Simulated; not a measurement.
# Rb3Hg: energies, forces and stress near the listed structure, part 2 of 2

Aim: see how energy, forces, stress and gap of Rb3Hg answer to distortions that keep the symmetry. Nothing is relaxed unless a step says so.

DFT PBEsol, scalar-relativistic, plane waves, PAW. Earlier steps stand in the parts before.

### 5 Changed: n_extra_bands 4

Contents of input.yaml:

```yaml
crystal:
  lattice:
    - [0.0, 5.241960167, 5.241960167]
    - [5.241960167, 0.0, 5.241960167]
    - [5.241960167, 5.241960167, 0.0]
  atoms:
    - { symbol: Rb, position: [0.25, 0.25, 0.25] }
    - { symbol: Rb, position: [0.75, 0.75, 0.75] }
    - { symbol: Rb, position: [0.5, 0.5, 0.5] }
    - { symbol: Hg, position: [0.0, 0.0, 0.0] }
basis:
  ecutwfc: 420
kpoints:
  mp_grid: { grid: [8, 8, 8] }
hamiltonian:
  xc: pbesol
scf:
  occupations: { method: gaussian, width: 0.1 }
  n_extra_bands: 4
output:
  forces: true
  eigenvalues: true
  stress: true
```

Command:

```sh
dft run input.yaml --threads 1 --pin off --max-ram 1331MiB --backend cpu --events-out ev --progress --plain --runs-dir out
```

Standard output:

```text
Warning: RAYON_NUM_THREADS=1 ignored (pool sized by the plan → 1); use --threads N
scf.n_extra_bands = 4 over 24 filled bands (N_el = 47.0): the run solves 28 bands
Engine: dft, aarch64-unknown-linux-gnu
Pseudopotentials: kind: paw
Pseudopotential: Rb, paw, valence charge 9, recommended cutoff 420 eV (normal), Rb.paw
Pseudopotential: Hg, paw, valence charge 20, recommended cutoff 420 eV (normal), Hg.paw
Functional definition: PBEsol
  exchange = pbesol_x
  correlation = pbesol_c
Crystal: 4 atoms, lattice volume = 288.079 Å³
Basis set: ecut = 420 eV, 5601 PW (Γ), exchange–correlation on 100×100×100 points (8 copies of the dense FFT grid, shifted against one another)
Bands: 28, of which v1, the nominal top of the filled ones, is band 24 counted from 1 (23 counted from 0)
Symmetry: 48 space group operations
Space group: Fm-3m (ITA 225), of the structure as read, at distance tolerance 6.6e-5 Å
k-points: 29 of 512
Non-local potential: Rb, projectors of the file, l = 0: 3, l = 1: 2, l = 2: 2
Non-local potential: Hg, projectors of the file, l = 0: 3, l = 1: 2, l = 2: 2, l = 3: 1
PAW form: soft (Blöchl's): semilocal exchange-correlation on the pseudo side does not see the compensation charge
PAW frozen core: Rb, regenerated for the run's functional, and the local potential with it (the file was generated under x = pbe(κ = 0.804, μ = 0.2195149727645171), c = pbe(β = 0.06672455060314922))
PAW frozen core: Hg, regenerated for the run's functional, and the local potential with it (the file was generated under x = pbe(κ = 0.804, μ = 0.2195149727645171), c = pbe(β = 0.06672455060314922))
PAW one-centre angular grid: Rb, 110 points (default); XC on 64 Gauss nodes
PAW one-centre angular grid: Hg, 590 points (default); XC on 64 Gauss nodes
Initial density: superposition of atomic densities (neutral atoms: chi_scale 0, normalization atom), corrected by the library's trained network
Initial wavefunctions: pseudopotential atomic-orbital guess
Functional: x = pbesol(κ = 0.804, μ = 0.12345679012345678), c = pbesol(β = 0.046)
SCF iter   1: F=—  HF=-23318.870047 eV  |F-HF|=—  |Δ(HF+E_count)|=         —  Δρ=1.23e-3  dr2=1.42e-2  ethr=1.77e-3  ⟨swp⟩=6.3  Hψ=3397  notcnv=0
preconditioner: auto → Kerker (q_TF=auto, 2.017 Å⁻¹)  [metal: Δε(μ)=0.023 eV  Ē_g=6.239 eV  σ=0.100 eV  W_gap=0.13  n_scr=50 (ndim 8)  ℏωp=8.5 eV  f_vac=0.000  D(μ)=2.89/eV (n_scr^D=14)]
SCF iter   2: F=—  HF=-23318.871781 eV  |F-HF|=—  |Δ(HF+E_count)|=   1.73e-3  Δρ=8.02e-4  dr2=7.64e-3  ethr=3.02e-5  ⟨swp⟩=1.9  Hψ=1110  notcnv=0
SCF iter   3: F=—  HF=-23318.871679 eV  |F-HF|=—  |Δ(HF+E_count)|=   1.01e-4  Δρ=3.13e-4  dr2=1.46e-3  ethr=1.63e-5  ⟨swp⟩=2.0  Hψ=874  notcnv=0  defer=4
SCF iter   4: F=—  HF=-23318.871388 eV  |F-HF|=—  |Δ(HF+E_count)|=   2.91e-4  Δρ=1.08e-4  dr2=7.15e-5  ethr=3.10e-6  ⟨swp⟩=2.0  Hψ=878  notcnv=0  defer=7
SCF iter   5: F=—  HF=-23318.871333 eV  |F-HF|=—  |Δ(HF+E_count)|=   5.53e-5  Δρ=3.19e-5  dr2=5.18e-6  ethr=1.52e-7  ⟨swp⟩=3.0  Hψ=1529  notcnv=0  defer=7
SCF iter   6: F=—  HF=-23318.871339 eV  |F-HF|=—  |Δ(HF+E_count)|=   6.26e-6  Δρ=9.53e-6  dr2=6.00e-7  ethr=1.10e-8  ⟨swp⟩=2.0  Hψ=1285  notcnv=0  defer=7
SCF iter   7: F=-23318.871339 eV  HF=-23318.871339 eV  |F-HF|=6.13e-9  |Δ(HF+E_count)|=   9.83e-8  Δρ=2.49e-6  dr2=4.02e-8  ethr=2.13e-10  ⟨swp⟩=9.6  Hψ=3838  notcnv=0
SCF 1 converged in 7 iterations: F = -23318.871339 eV  dr2 = 4.02e-8
SCF converged after 7 iterations
Free energy (F): -23318.871339 eV
Harris-Foulkes:  -23318.871339 eV  (|F-HF|=6.13e-9)
Internal energy: -23318.856859 eV  (E = F + TS)
E sigma→0 (E₀):  -23318.864099 eV
Entropy (-TS):   -0.014481 eV (-3.620 meV/atom)
Fermi energy:    3.032435 eV
--- Per-component energies (eV) ---
  E_band       = -954.311162
  E_kinetic    = 1176.485697
  E_local      = -6485.296838  (includes V_loc(G=0)·N_el)
  E_nonlocal   = 602.030293
  E_hartree    = 2488.457001
  E_xc         = -601.157911
  E_vxc        = -662.968985  (∫ρ·V_xc dr)
  E_paw        = -17509.882195  (= ΣΔE_a)
  E_vpaw       = -561.472368  (= ΣTr[D̂ρ^β])
  E_aug_tail   = 0.000891  (compensation charges beyond the density's cutoff)
  E_ewald      = -2990.193460
  E_core_change = 0.699664  (= ΣΔE_core)
  E_smearing   = -0.014481  (= −TS)
  E_closure    = -0.000000  (closes the sum)
  Σ components = -23318.871339   (vs F -23318.871339, Δ=0.00e0)
--- Forces (eV/Å), atoms counted from 1 ---
  atom   1  Rb     0.00000000     0.00000000     0.00000000
  atom   2  Rb    -0.00000000     0.00000000     0.00000000
  atom   3  Rb    -0.00000000    -0.00000000    -0.00000000
  atom   4  Hg    -0.00000000     0.00000000     0.00000000
  max |Σ_I F_I| component: 4.63e-17 eV/Å
--- Stress (GPa, compression-positive) ---
       -0.578932       0.000000       0.000000
        0.000000      -0.578932       0.000000
       -0.000000      -0.000000      -0.578932
  P = ⅓ Tr σ = -0.5789 GPa (-5.789 kbar)
--- Band table (eV; the first three rows and the last of 29) ---
  k-point 0: bands = ["-112.0266", "-60.4147", "-60.4147", "-60.4147", "-26.0047", "-25.8019", "-25.8000", "-10.1106", "-10.1106", "-10.1106", "-9.9050", "-9.9050", "-9.9050", "-9.8656", "-9.8656", "-9.8656", "-3.8117", "-3.8117", "-3.8117", "-3.8060", "-3.8060", "-1.3097", "2.3881", "3.7665", "3.7665", "3.7665", "4.6954", "4.6954"]
  k-point 1: bands = ["-112.0266", "-60.4147", "-60.4147", "-60.4147", "-26.0046", "-25.8019", "-25.8001", "-10.1114", "-10.1114", "-10.1109", "-9.9033", "-9.9033", "-9.9014", "-9.8694", "-9.8665", "-9.8665", "-3.8120", "-3.8117", "-3.8117", "-3.8059", "-3.8059", "-1.2837", "2.2794", "3.7427", "3.7427", "3.8762", "4.7139", "4.7139"]
  k-point 2: bands = ["-112.0266", "-60.4147", "-60.4147", "-60.4147", "-26.0046", "-25.8017", "-25.8003", "-10.1135", "-10.1135", "-10.1112", "-9.8989", "-9.8989", "-9.8930", "-9.8786", "-9.8689", "-9.8689", "-3.8127", "-3.8116", "-3.8116", "-3.8056", "-3.8056", "-1.2193", "2.0883", "3.6906", "3.6906", "3.8563", "4.7491", "4.7491"]
  k-point 28: bands = ["-112.0266", "-60.4147", "-60.4147", "-60.4147", "-26.0044", "-25.8011", "-25.8011", "-10.1239", "-10.1120", "-10.1120", "-9.9108", "-9.8861", "-9.8792", "-9.8792", "-9.8724", "-9.8723", "-3.8130", "-3.8130", "-3.8112", "-3.8060", "-3.8049", "-1.0824", "2.5887", "2.5887", "2.7680", "4.2164", "4.9065", "4.9301"]
```

Wall time 10 s (1 thread of an Arm CPU, shared host); peak memory 0.53 GiB.

```tsv
run	ending	energy change	pressure (GPa)	gap (eV)	force (eV/Å)	cycles	time
step 4	converged	0	-0.6	0.00	0.00	7	11 s
variant	converged	0.0 meV/atom	-0.6	0.00	0.00	7	10 s
```

Energy and cycle count are those of the reference, so the change (band count) left the result and the number of cycles as they were.

### 6 A change within the space group

What differs from the listed cell: strain xx, yy, zz, yz, xz, xy = +4.1, +4.1, +4.1, +0.0, +0.0, +0.0 %.

Contents of input.yaml:

```yaml
crystal:
  lattice:
    - [0.0, 5.2319566181, 5.2319566181]
    - [5.2319566181, 0.0, 5.2319566181]
    - [5.2319566181, 5.2319566181, 0.0]
  atoms:
    - { symbol: Rb, position: [0.25, 0.25, 0.25] }
    - { symbol: Rb, position: [0.75, 0.75, 0.75] }
    - { symbol: Rb, position: [0.5, 0.5, 0.5] }
    - { symbol: Hg, position: [0.0, 0.0, 0.0] }
basis:
  ecutwfc: 420
kpoints:
  mp_grid: { grid: [8, 8, 8] }
hamiltonian:
  xc: pbesol
scf:
  occupations: { method: gaussian, width: 0.1 }
output:
  forces: true
  stress: true
  eigenvalues: true
```

Command:

```sh
dft run input.yaml --threads 1 --pin off --max-ram 1331MiB --backend cpu --events-out ev --progress --plain --runs-dir out
```

Standard output:

```text
Warning: RAYON_NUM_THREADS=1 ignored (pool sized by the plan → 1); use --threads N
[... 7 set-up lines as earlier in the session ...]
Crystal: 4 atoms, lattice volume = 286.433 Å³
Basis set: ecut = 420 eV, 5601 PW (Γ), exchange–correlation on 100×100×100 points (8 copies of the dense FFT grid, shifted against one another)
Bands: 29, of which v1, the nominal top of the filled ones, is band 24 counted from 1 (23 counted from 0)
[... 2 set-up lines as earlier in the session ...]
k-points: 29 of 512
[... 10 set-up lines as earlier in the session ...]
SCF iter   1: F=—  HF=-23318.875861 eV  |F-HF|=—  |Δ(HF+E_count)|=         —  Δρ=1.24e-3  dr2=1.39e-2  ethr=1.77e-3  ⟨swp⟩=6.4  Hψ=3572  notcnv=0
preconditioner: auto → Kerker (q_TF=auto, 2.019 Å⁻¹)  [metal: Δε(μ)=0.028 eV  Ē_g=6.425 eV  σ=0.100 eV  W_gap=0.15  n_scr=50 (ndim 8)  ℏωp=8.5 eV  f_vac=0.000  D(μ)=2.88/eV (n_scr^D=14)]
SCF iter   2: F=—  HF=-23318.877596 eV  |F-HF|=—  |Δ(HF+E_count)|=   1.74e-3  Δρ=8.06e-4  dr2=7.47e-3  ethr=2.95e-5  ⟨swp⟩=1.9  Hψ=1136  notcnv=0
SCF iter   3: F=—  HF=-23318.877575 eV  |F-HF|=—  |Δ(HF+E_count)|=   2.10e-5  Δρ=3.09e-4  dr2=1.40e-3  ethr=1.59e-5  ⟨swp⟩=2.0  Hψ=890  notcnv=0
SCF iter   4: F=—  HF=-23318.877306 eV  |F-HF|=—  |Δ(HF+E_count)|=   2.69e-4  Δρ=1.05e-4  dr2=6.88e-5  ethr=2.97e-6  ⟨swp⟩=2.0  Hψ=894  notcnv=0  defer=1
SCF iter   5: F=—  HF=-23318.877250 eV  |F-HF|=—  |Δ(HF+E_count)|=   5.54e-5  Δρ=3.13e-5  dr2=5.10e-6  ethr=1.46e-7  ⟨swp⟩=3.0  Hψ=1532  notcnv=0  defer=1
SCF iter   6: F=—  HF=-23318.877257 eV  |F-HF|=—  |Δ(HF+E_count)|=   6.08e-6  Δρ=8.97e-6  dr2=5.54e-7  ethr=1.08e-8  ⟨swp⟩=2.0  Hψ=1301  notcnv=0  defer=1
SCF iter   7: F=-23318.877257 eV  HF=-23318.877257 eV  |F-HF|=4.19e-9  |Δ(HF+E_count)|=   7.86e-8  Δρ=2.45e-6  dr2=3.87e-8  ethr=2.13e-10  ⟨swp⟩=10.5  Hψ=4109  notcnv=0
SCF 1 converged in 7 iterations: F = -23318.877257 eV  dr2 = 3.87e-8
SCF converged after 7 iterations
Free energy (F): -23318.877257 eV
Harris-Foulkes:  -23318.877257 eV  (|F-HF|=4.19e-9)
Internal energy: -23318.862831 eV  (E = F + TS)
E sigma→0 (E₀):  -23318.870044 eV
Entropy (-TS):   -0.014425 eV (-3.606 meV/atom)
Fermi energy:    3.062551 eV
--- Per-component energies (eV) ---
  E_band       = -952.872027
  E_kinetic    = 1176.510028
  E_local      = -6475.319361  (includes V_loc(G=0)·N_el)
  E_nonlocal   = 602.032965
  E_hartree    = 2484.187625
  E_xc         = -601.190440
  E_vxc        = -663.013938  (∫ρ·V_xc dr)
  E_paw        = -17509.873453  (= ΣΔE_a)
  E_vpaw       = -561.453799  (= ΣTr[D̂ρ^β])
  E_aug_tail   = 0.000878  (compensation charges beyond the density's cutoff)
  E_ewald      = -2995.910737
  E_core_change = 0.699664  (= ΣΔE_core)
  E_smearing   = -0.014425  (= −TS)
  E_closure    = 0.000000  (closes the sum)
  Σ components = -23318.877257   (vs F -23318.877257, Δ=0.00e0)
--- Forces (eV/Å), atoms counted from 1 ---
  atom   1  Rb     0.00000000    -0.00000000     0.00000000
  atom   2  Rb     0.00000000     0.00000000    -0.00000000
  atom   3  Rb    -0.00000000     0.00000000     0.00000000
  atom   4  Hg    -0.00000000     0.00000000     0.00000000
  max |Σ_I F_I| component: 2.78e-17 eV/Å
--- Stress (GPa, compression-positive) ---
       -0.572985       0.000000      -0.000000
        0.000000      -0.572985      -0.000000
        0.000000       0.000000      -0.572985
  P = ⅓ Tr σ = -0.5730 GPa (-5.730 kbar)
--- Band table (eV; the first three rows and the last of 29) ---
  k-point 0: bands = ["-111.9982", "-60.3861", "-60.3861", "-60.3861", "-25.9743", "-25.7675", "-25.7656", "-10.0807", "-10.0807", "-10.0807", "-9.8714", "-9.8714", "-9.8714", "-9.8311", "-9.8311", "-9.8311", "-3.7830", "-3.7830", "-3.7830", "-3.7772", "-3.7772", "-1.2864", "2.4254", "3.7939", "3.7939", "3.7939", "4.7234", "4.7234", "5.0086"]
  k-point 1: bands = ["-111.9982", "-60.3861", "-60.3861", "-60.3861", "-25.9743", "-25.7675", "-25.7657", "-10.0816", "-10.0816", "-10.0811", "-9.8696", "-9.8696", "-9.8677", "-9.8350", "-9.8320", "-9.8320", "-3.7832", "-3.7829", "-3.7829", "-3.7771", "-3.7771", "-1.2600", "2.3137", "3.7700", "3.7700", "3.9079", "4.7434", "4.7434", "4.9143"]
  k-point 2: bands = ["-111.9982", "-60.3861", "-60.3861", "-60.3861", "-25.9742", "-25.7673", "-25.7659", "-10.0837", "-10.0837", "-10.0814", "-9.8651", "-9.8651", "-9.8591", "-9.8444", "-9.8345", "-9.8345", "-3.7839", "-3.7829", "-3.7829", "-3.7768", "-3.7768", "-1.1947", "2.1185", "3.7177", "3.7177", "3.8935", "4.7818", "4.7818", "5.0352"]
  k-point 28: bands = ["-111.9982", "-60.3861", "-60.3861", "-60.3861", "-25.9740", "-25.7667", "-25.7667", "-10.0943", "-10.0822", "-10.0822", "-9.8773", "-9.8522", "-9.8450", "-9.8450", "-9.8380", "-9.8380", "-3.7843", "-3.7843", "-3.7825", "-3.7772", "-3.7761", "-1.0558", "2.6167", "2.6167", "2.7989", "4.2461", "4.9488", "4.9634", "4.9634"]
```

Run time: 11 s. Hardware: 1 thread of an Arm CPU, shared host; peak memory 0.54 GiB.

### 7 Changed: mp_grid.grid [12, 12, 12], occupations.method cold, occupations.width 0.2, mixing.algorithm anderson, mixing.beta 0.3, mixing.ndim 8

input.yaml, as its differences from that of step 6:

```diff
@@ -13,3 +13,3 @@
 kpoints:
-  mp_grid: { grid: [8, 8, 8] }
+  mp_grid: { grid: [12, 12, 12] }
 hamiltonian:
@@ -17,6 +17,7 @@
 scf:
-  occupations: { method: gaussian, width: 0.1 }
+  occupations: { method: cold, width: 0.2 }
+  mixing: { algorithm: anderson, beta: 0.3, ndim: 8 }
 output:
   forces: true
+  eigenvalues: true
   stress: true
-  eigenvalues: true
```

Command:

```sh
dft run input.yaml --threads 1 --pin off --max-ram 1331MiB --backend cpu --events-out ev --progress --plain --runs-dir out
```

Standard output:

```text
Warning: RAYON_NUM_THREADS=1 ignored (pool sized by the plan → 1); use --threads N
[... 7 set-up lines as earlier in the session ...]
Crystal: 4 atoms, lattice volume = 286.433 Å³
Basis set: ecut = 420 eV, 5601 PW (Γ), exchange–correlation on 100×100×100 points (8 copies of the dense FFT grid, shifted against one another)
Bands: 29, of which v1, the nominal top of the filled ones, is band 24 counted from 1 (23 counted from 0)
[... 2 set-up lines as earlier in the session ...]
k-points: 72 of 1728
[... 10 set-up lines as earlier in the session ...]
SCF iter   1: F=—  HF=-23318.873074 eV  |F-HF|=—  |Δ(HF+E_count)|=         —  Δρ=1.24e-3  dr2=1.36e-2  ethr=1.77e-3  ⟨swp⟩=6.1  Hψ=8636  notcnv=0
preconditioner: auto → Kerker (q_TF=auto, 2.019 Å⁻¹)  [metal: Δε(μ)=0.018 eV  Ē_g=6.431 eV  σ=0.200 eV  W_gap=0.06  n_scr=50 (ndim 8)  ℏωp=8.5 eV  f_vac=0.000  D(μ)=2.82/eV (n_scr^D=14)]
SCF iter   2: F=—  HF=-23318.874717 eV  |F-HF|=—  |Δ(HF+E_count)|=   1.64e-3  S|Δr|=    0.00e0  Δρ=9.52e-4  dr2=9.12e-3  ethr=2.90e-5  ⟨swp⟩=1.8  Hψ=2800  notcnv=0  κ⁻¹=1.0e0(r=1)
SCF iter   3: F=—  HF=-23318.874927 eV  |F-HF|=—  |Δ(HF+E_count)|=   2.10e-4  S|Δr|=    0.00e0  Δρ=4.87e-4  dr2=2.14e-3  ethr=1.94e-5  ⟨swp⟩=2.0  Hψ=2291  notcnv=0  κ⁻¹=9.0e-4(r=2)
SCF iter   4: F=—  HF=-23318.874639 eV  |F-HF|=—  |Δ(HF+E_count)|=   2.88e-4  S|Δr|=    0.00e0  Δρ=5.12e-4  dr2=7.43e-4  ethr=4.56e-6  ⟨swp⟩=2.0  Hψ=2269  notcnv=0  κ⁻¹=3.9e-4(r=3)
SCF iter   5: F=—  HF=-23318.874565 eV  |F-HF|=—  |Δ(HF+E_count)|=   7.37e-5  S|Δr|=    0.00e0  Δρ=1.77e-4  dr2=1.56e-4  ethr=1.58e-6  ⟨swp⟩=2.4  Hψ=3671  notcnv=0  κ⁻¹=1.6e-5(r=4)
SCF iter   6: F=—  HF=-23318.874559 eV  |F-HF|=—  |Δ(HF+E_count)|=   5.69e-6  S|Δr|=    0.00e0  Δρ=1.62e-4  dr2=6.50e-5  ethr=3.32e-7  ⟨swp⟩=2.0  Hψ=3718  notcnv=0  κ⁻¹=5.8e-6(r=5)
SCF iter   7: F=—  HF=-23318.874478 eV  |F-HF|=—  |Δ(HF+E_count)|=   8.13e-5  S|Δr|=    0.00e0  Δρ=5.15e-5  dr2=9.54e-6  ethr=1.38e-7  ⟨swp⟩=2.0  Hψ=3706  notcnv=0  κ⁻¹=5.7e-6(r=6)
SCF iter   8: F=—  HF=-23318.874482 eV  |F-HF|=—  |Δ(HF+E_count)|=   3.76e-6  S|Δr|=    0.00e0  Δρ=1.71e-5  dr2=5.72e-7  ethr=2.03e-8  ⟨swp⟩=2.0  Hψ=3494  notcnv=0  κ⁻¹=4.5e-8(r=7)
SCF iter   9: F=—  HF=-23318.874482 eV  |F-HF|=—  |Δ(HF+E_count)|=   3.21e-7  S|Δr|=    0.00e0  Δρ=1.15e-5  dr2=3.37e-7  ethr=1.22e-9  ⟨swp⟩=2.5  Hψ=3822  notcnv=0  κ⁻¹=9.3e-8(r=7)
SCF iter  10: F=-23318.874482 eV  HF=-23318.874482 eV  |F-HF|=1.83e-8  |Δ(HF+E_count)|=   2.27e-7  S|Δr|=    0.00e0  Δρ=1.87e-6  dr2=6.58e-9  ethr=2.13e-10  ⟨swp⟩=3.9  Hψ=10073  notcnv=0
SCF 1 converged in 10 iterations: F = -23318.874482 eV  dr2 = 6.58e-9
SCF converged after 10 iterations
Stability not checked: this state was not tested for a lower state beside it, because cold or Methfessel-Paxton smearing, or corrected tetrahedra, fill the levels in a way that the test cannot read (fill_not_monotonic; see scf.lower_state_search)
Free energy (F): -23318.874482 eV
Harris-Foulkes:  -23318.874482 eV  (|F-HF|=1.83e-8)
Internal energy: -23318.866038 eV  (E = F + TS)
E sigma→0 (E₀):  -23318.871667 eV
Entropy (-TS):   -0.008445 eV (-2.111 meV/atom)
Fermi energy:    3.059823 eV
--- Per-component energies (eV) ---
  E_band       = -952.866812
  E_kinetic    = 1176.503337
  E_local      = -6475.321540  (includes V_loc(G=0)·N_el)
  E_nonlocal   = 602.031508
  E_hartree    = 2484.193242
  E_xc         = -601.189728
  E_vxc        = -663.013021  (∫ρ·V_xc dr)
  E_paw        = -17509.872661  (= ΣΔE_a)
  E_vpaw       = -561.451819  (= ΣTr[D̂ρ^β])
  E_aug_tail   = 0.000878  (compensation charges beyond the density's cutoff)
  E_ewald      = -2995.910737
  E_core_change = 0.699664  (= ΣΔE_core)
  E_smearing   = -0.008445  (= −TS)
  E_closure    = -0.000000  (closes the sum)
  Σ components = -23318.874482   (vs F -23318.874482, Δ=0.00e0)
--- Forces (eV/Å), atoms counted from 1 ---
  atom   1  Rb     0.00000000    -0.00000000    -0.00000000
  atom   2  Rb    -0.00000000     0.00000000    -0.00000000
  atom   3  Rb    -0.00000000     0.00000000    -0.00000000
  atom   4  Hg    -0.00000000    -0.00000000    -0.00000000
  max |Σ_I F_I| component: 3.70e-17 eV/Å
--- Stress (GPa, compression-positive) ---
       -0.575125       0.000000       0.000000
        0.000000      -0.575125       0.000000
       -0.000000       0.000000      -0.575125
  P = ⅓ Tr σ = -0.5751 GPa (-5.751 kbar)
--- Band table (eV; the first three rows and the last of 72) ---
  k-point 0: bands = ["-111.9973", "-60.3852", "-60.3852", "-60.3852", "-25.9764", "-25.7672", "-25.7653", "-10.0827", "-10.0827", "-10.0827", "-9.8711", "-9.8711", "-9.8711", "-9.8310", "-9.8310", "-9.8310", "-3.7819", "-3.7819", "-3.7819", "-3.7762", "-3.7762", "-1.2855", "2.4254", "3.7942", "3.7942", "3.7942", "4.7232", "4.7232", "5.0084"]
  k-point 1: bands = ["-111.9973", "-60.3852", "-60.3852", "-60.3852", "-25.9764", "-25.7672", "-25.7653", "-10.0831", "-10.0831", "-10.0828", "-9.8703", "-9.8703", "-9.8694", "-9.8327", "-9.8314", "-9.8314", "-3.7820", "-3.7819", "-3.7819", "-3.7761", "-3.7761", "-1.2735", "2.3709", "3.7831", "3.7831", "3.8567", "4.7327", "4.7327", "4.9498"]
  k-point 2: bands = ["-111.9973", "-60.3852", "-60.3852", "-60.3852", "-25.9763", "-25.7671", "-25.7654", "-10.0842", "-10.0842", "-10.0832", "-9.8681", "-9.8681", "-9.8649", "-9.8376", "-9.8325", "-9.8325", "-3.7824", "-3.7818", "-3.7818", "-3.7760", "-3.7760", "-1.2403", "2.2484", "3.7542", "3.7542", "3.9393", "4.7558", "4.7558", "4.9154"]
  k-point 71: bands = ["-111.9973", "-60.3852", "-60.3852", "-60.3852", "-25.9761", "-25.7664", "-25.7664", "-10.0962", "-10.0842", "-10.0842", "-9.8770", "-9.8521", "-9.8449", "-9.8449", "-9.8378", "-9.8377", "-3.7832", "-3.7832", "-3.7814", "-3.7762", "-3.7751", "-1.0549", "2.6168", "2.6168", "2.7988", "4.2463", "4.9487", "4.9634", "4.9634"]
```

Wall time 32 s (1 thread of an Arm CPU, shared host); peak memory 0.71 GiB.

```tsv
run	ending	energy change	pressure (GPa)	gap (eV)	force (eV/Å)	cycles	time
step 6	converged	0	-0.6	0.00	0.00	7	11 s
variant	converged	-0.4 meV/atom (σ→0)	-0.6	0.00	0.00	10	32 s
```

Changing the k-point mesh, smearing and mixing leaves the energy as it was (-0.4 meV/atom). Cost: 10 SCF cycles against 7, 32 s against 11 s.

### 8 All points side by side

The summary covers parts 1 to 2.

```
step                                  case  energy (meV/atom)  pressure (GPa)  largest force (eV/Å)  gap on the mesh (eV)
   2  a distortion that keeps the symmetry               +0.0            -0.5                  0.00                  0.00
   4       a change within the space group              +16.9            -0.6                  0.00                  0.00
   6       a change within the space group              +15.4            -0.6                  0.00                  0.00
```

Energies are counted from step 2, with the smearing taken to zero. A gap of 0.00 means none on the mesh at this level.

**Reading.** The distorted cells of the listed formula and level show no gap on the mesh. The runs treat Hg without spin-orbit coupling.
